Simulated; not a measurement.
# HfB (Fm-3m): reference runs

Aim: a first look at HfB with PBE, on the cell as given.

All numbers are computed with an electronic-structure code; they aren't measurements. Logs are shortened: lines on timing, memory, paths and dates and some standing lists are left out, and cuts for length are marked.

## (1) The structure

Symmetry: Fm-3m, No. 225, cubic system. The conventional cell has a = 4.620 Å, b = 4.620 Å, c = 4.620 Å, α = 90.00°, β = 90.00°, γ = 90.00°. Hf (site symmetry m-3m) has 6 B at 2.31 Å as nearest neighbours. B (site symmetry m-3m) is surrounded by 6 Hf at 2.31 Å.

## (2) Single point, PBE

input.yaml

```yaml
crystal:
  lattice:
    - [0.0, 2.31, 2.31]
    - [2.31, 0.0, 2.31]
    - [2.31, 2.31, 0.0]
  atoms:
    - { symbol: Hf, position: [0.5, 0.5, 0.5] }
    - { symbol: B, position: [0.0, 0.0, 0.0] }
kpoints:
  mp_grid: { grid: [10, 10, 10] }
scf:
  occupations: { method: fermi_dirac, width: 0.05 }
hamiltonian:
  xc: pbe
  pseudopotentials: { kind: all_electron, lapw: { basis_error: 0.001 } }
output:
  forces: true
  stress: true
  eigenvalues: true
  populations: true
```

Potentials or basis: all-electron LAPW, scalar-relativistic.

Run with:

```sh
> dft run input.yaml --threads 1 --pin off --max-ram 2560MiB --backend cpu --events-out ev --progress --plain --runs-dir out
```

Output:

```text
Warning: RAYON_NUM_THREADS=1 ignored (pool sized by the plan → 1); use --threads N
Hf: projections on atomic orbitals take those of the free atom 1s2 2s2 2p6 3s2 3p6 3d10 4s2 4p6 4d10 4f14 5s2 5p6 5d2 6s2, of charge +0.00 (hamiltonian.pseudopotentials.projection_atoms)
B: projections on atomic orbitals take those of the free atom 1s2 2s2 2p1, of charge +0.00 (hamiltonian.pseudopotentials.projection_atoms)
LAPW: plane waves up to 8.604 Å⁻¹, error target 1.0e-3 eV per atom; small_component_spin mean_spin; B in spheres of 0.903 Å, 5 of its electrons in bands, Dirac shells []; Hf in spheres of 1.407 Å, 42 of its electrons in bands, Dirac shells [] (how accurate: hamiltonian.pseudopotentials.lapw.basis_error, Limitations)
Engine: dft, aarch64-unknown-linux-gnu
Pseudopotentials: kind: all_electron
Pseudopotential: Hf, LAPW, valence charge 42, lapw/all_electron/scalar/gaussian/Hf, Koelling and Harmon's equation, gaussian nucleus
Pseudopotential: B, LAPW, valence charge 5, lapw/all_electron/scalar/gaussian/B, Koelling and Harmon's equation, gaussian nucleus
Functional definition: PBE
  parameter kappa = 0.804
  parameter beta = 0.06672455060314922
  exchange = pbe_x(kappa = kappa, mu = beta*pi^2/3)
  correlation = pbe_c(beta = beta)
Crystal: 2 atoms, lattice volume = 24.653 Å³
Basis set: ecut = 282.03079809148903 eV, 283 PW (Γ), exchange–correlation at level 2
Bands: 29, of which v1, the nominal top of the filled ones, is band 24 counted from 1 (23 counted from 0)
Symmetry: 48 space group operations
Space group: Fm-3m (ITA 225), of the structure as read, at distance tolerance 2.9e-5 Å
k-points: 47 of 1000
Non-local potential: Hf, projectors of the file, none
Non-local potential: B, projectors of the file, none
Initial density: superposition of atomic densities (chi_scale 0.1, normalization cell, long waves kept (reshape's long-wave potential 0.00 eV rms))
Initial wavefunctions: plane waves of lowest kinetic energy (no species holds an atomic orbital)
Functional: x = pbe(κ = 0.804, μ = 0.2195149727645171), c = pbe(β = 0.06672455060314922)
iter 1 solved again at ethr=4.60e-3 eV; its pass at ethr=1.00e-1 eV (dr2=2.16e0 eV) is discarded
SCF iter   1: F=—  HF=-410927.887205 eV  |F-HF|=—  |Δ(HF+E_count)|=         —  Δρ=7.91e-2  dr2=2.16e0  ethr=4.60e-3  ⟨swp⟩=2.0  Hψ=8271  notcnv=0
preconditioner: auto → none  [insulator: Δε(μ)=0.198 eV  Ē_g=18.064 eV  σ=0.050 eV  W_gap=0.73  n_scr=14 (ndim 8)  ℏωp=38.9 eV  f_vac=0.000  D(μ)=0.65/eV (n_scr^D=0)  ε∞_Penn≈5.6]
iter 2 solved again at ethr=2.09e-4 eV; its pass at ethr=4.60e-3 eV (dr2=9.81e-2 eV) is discarded
SCF iter   2: F=—  HF=-410927.111671 eV  |F-HF|=—  |Δ(HF+E_count)|=   7.76e-1  Δρ=1.90e-2  dr2=9.81e-2  ethr=2.09e-4  ⟨swp⟩=2.0  Hψ=7018  notcnv=0
SCF iter   3: F=—  HF=-410926.967610 eV  |F-HF|=—  |Δ(HF+E_count)|=   1.44e-1  Δρ=6.20e-3  dr2=5.10e-3  ethr=2.09e-4  ⟨swp⟩=2.9  Hψ=4293  notcnv=0
SCF iter   4: F=—  HF=-410926.962980 eV  |F-HF|=—  |Δ(HF+E_count)|=         —  Δρ=3.72e-3  dr2=1.46e-3  ethr=1.09e-5  ⟨swp⟩=2.0  Hψ=3918  notcnv=0
the basis was enlarged: its passes take 665.4 KiB over the memory plan, 1 of 1 planned eigensolver slots
SCF iter   5: F=—  HF=-410926.963776 eV  |F-HF|=—  |Δ(HF+E_count)|=   7.96e-4  Δρ=4.27e-4  dr2=2.84e-5  ethr=3.10e-6  ⟨swp⟩=2.0  Hψ=3918  notcnv=0
SCF iter   6: F=—  HF=-410926.963792 eV  |F-HF|=—  |Δ(HF+E_count)|=   1.57e-5  Δρ=4.72e-5  dr2=1.99e-7  ethr=6.05e-8  ⟨swp⟩=2.8  Hψ=3986  notcnv=0
SCF iter   7: F=-410926.963792 eV  HF=-410926.963792 eV  |F-HF|=5.53e-9  |Δ(HF+E_count)|=   3.68e-7  Δρ=7.36e-6  dr2=1.19e-8  ethr=4.23e-10  ⟨swp⟩=2.7  Hψ=3970  notcnv=0
SCF 1 converged in 7 iterations: F = -410926.963792 eV  dr2 = 1.19e-8
SCF converged after 7 iterations
Free energy (F): -410926.963792 eV
Harris-Foulkes:  -410926.963792 eV  (|F-HF|=5.53e-9)
Internal energy: -410926.952898 eV  (E = F + TS)
E sigma→0 (E₀):  -410926.958345 eV
Entropy (-TS):   -0.010894 eV (-5.447 meV/atom)
Fermi energy:    20.030919 eV
--- Per-component energies (eV) ---
  E_band       = -4071.406105
  E_kinetic    = 457166.107651
  E_xc         = -8529.133500
  E_electrostatic = -859563.927049  (all electrons and nuclei)
  E_smearing   = -0.010894  (= −TS)
  E_closure    = 0.000000  (closes the sum)
  E_atoms      = -410912.408092  (free atoms, spherical and without spin; not in F)
  Σ components = -410926.963792   (vs F -410926.963792, Δ=0.00e0)
  Basis errors (estimates in eV, not in F): energy 4.2e-4 per atom: plane waves 3.8e-4 (2.1e-4 summed), levels above the bands 2.3e-104, relativity 3.5e-8, radial functions 4.7e-5, core shells 4.6e-8; eigenvalues (radial functions only) 4.6e-6; not estimated: angular momenta, meshes, grids; target (lapw.basis_error) 1.0e-3; muffin-tin radii B 0.903 Å, Hf 1.407 Å
--- Forces (eV/Å), atoms counted from 1 ---
  atom   1  Hf    -0.00000000    -0.00000000    -0.00000000
  atom   2  B     -0.00000000     0.00000000    -0.00000000
  max |Σ_I F_I| component: 3.29e-31 eV/Å
--- Stress (GPa, compression-positive) ---
       29.605037      -0.000000      -0.000000
       -0.000000      29.605037       0.000000
       -0.000000       0.000000      29.605037
  P = ⅓ Tr σ = 29.6050 GPa (296.050 kbar)
--- Band table (eV; the first three rows and the last of 47) ---
  k-point 0: bands = ["-351.3934", "-351.3934", "-351.3934", "-179.2571", "-179.2571", "-179.2571", "-179.2413", "-179.2413", "-151.3711", "-39.8355", "-8.3349", "-8.3349", "-8.3349", "10.1830", "10.1831", "10.1831", "10.1831", "10.2745", "10.2745", "10.2745", "10.4727", "22.2134", "22.2134", "22.2134", "24.0755", "24.0755", "24.0755", "24.2295", "24.2295"]
  k-point 1: bands = ["-351.3934", "-351.3934", "-351.3934", "-179.2571", "-179.2571", "-179.2571", "-179.2413", "-179.2413", "-151.3711", "-39.8312", "-8.4087", "-8.3423", "-8.3423", "10.1784", "10.1875", "10.1891", "10.1891", "10.2684", "10.2684", "10.2748", "10.7629", "21.3322", "21.8741", "21.8741", "22.9652", "22.9652", "24.5111", "26.2511", "26.2511"]
  k-point 2: bands = ["-351.3934", "-351.3934", "-351.3934", "-179.2571", "-179.2571", "-179.2571", "-179.2413", "-179.2413", "-151.3711", "-39.8199", "-8.5972", "-8.3618", "-8.3618", "10.1712", "10.1999", "10.2048", "10.2048", "10.2535", "10.2535", "10.2754", "11.5688", "19.8262", "20.5899", "20.5899", "23.5353", "23.5353", "25.0033", "28.6198", "28.6198"]
  k-point 46: bands = ["-351.3934", "-351.3934", "-351.3934", "-179.2571", "-179.2571", "-179.2571", "-179.2413", "-179.2413", "-151.3711", "-39.7749", "-8.8593", "-8.7349", "-8.5978", "10.2114", "10.2167", "10.2168", "10.2267", "10.2413", "10.2420", "10.2481", "14.2479", "18.6865", "18.7870", "19.0674", "24.6591", "26.4177", "27.9226", "27.9918", "31.0853"]
--- Löwdin populations: 2 sites ---
  site symbol       q [e]
     0     Hf     71.4515
     1      B      5.5287
  spilling = 0.000257 (of n_electrons = 77.000000)
```

populations.tsv:

```text
# site	symbol	l	j	q
# orbitals = lowdin
# n_electrons = 77.000000
# spilling = 0.000257
# projection_atom_Hf: 1s2 2s2 2p6 3s2 3p6 3d10 4s2 4p6 4d10 4f14 5s2 5p6 5d2 6s2
# projection_atom_B: 1s2 2s2 2p1
0	Hf	0_1S	-	1.999999
0	Hf	0_2S	-	1.999965
0	Hf	0_3S	-	1.999549
0	Hf	0_4S	-	1.995344
0	Hf	0_5S	-	1.923743
0	Hf	0_6S	-	0.443558
0	Hf	1_2P	-	6.000000
0	Hf	1_3P	-	5.999997
0	Hf	1_4P	-	5.999775
0	Hf	1_5P	-	5.961646
0	Hf	2_3D	-	10.000000
0	Hf	2_4D	-	9.999865
0	Hf	2_5D	-	3.139729
0	Hf	3_4F	-	13.988370
1	B	0_1S	-	1.988053
1	B	0_2S	-	1.048479
1	B	1_2P	-	2.492168
```

It took 18 s on 1 thread of Arm Neoverse N1, shared host; peak memory 0.3 GiB.

What came out:

| Property | Result |
| --- | --- |
| Free energy | -410926.9638 eV |
| Pressure | 29.6 GPa |
| Band gap on the k mesh | none (metal or under the smearing width) |
| Loewdin charges | Hf +0.55; B -0.53 e |

Levels at points of the mesh, in eV from the Fermi level:
| k point | band 21 | band 22 | band 23 | band 24 | band 25 | band 26 | band 27 | band 28 |
| --- | --- | --- | --- | --- | --- | --- | --- | --- |
| (0.00, 0.00, 0.00) | -9.56 | 2.18 | 2.18 | 2.18 | 4.04 | 4.04 | 4.04 | 4.20 |
| (0.00, 0.00, -0.50) | -5.01 | -4.01 | -1.38 | -1.38 | 6.51 | 6.51 | 7.56 | 8.52 |
| (0.00, -0.50, -0.50) | -6.74 | -1.11 | -0.92 | 2.43 | 2.43 | 6.22 | 7.88 | 7.88 |

Caveat: the pressure on the cell as given is tens of GPa.
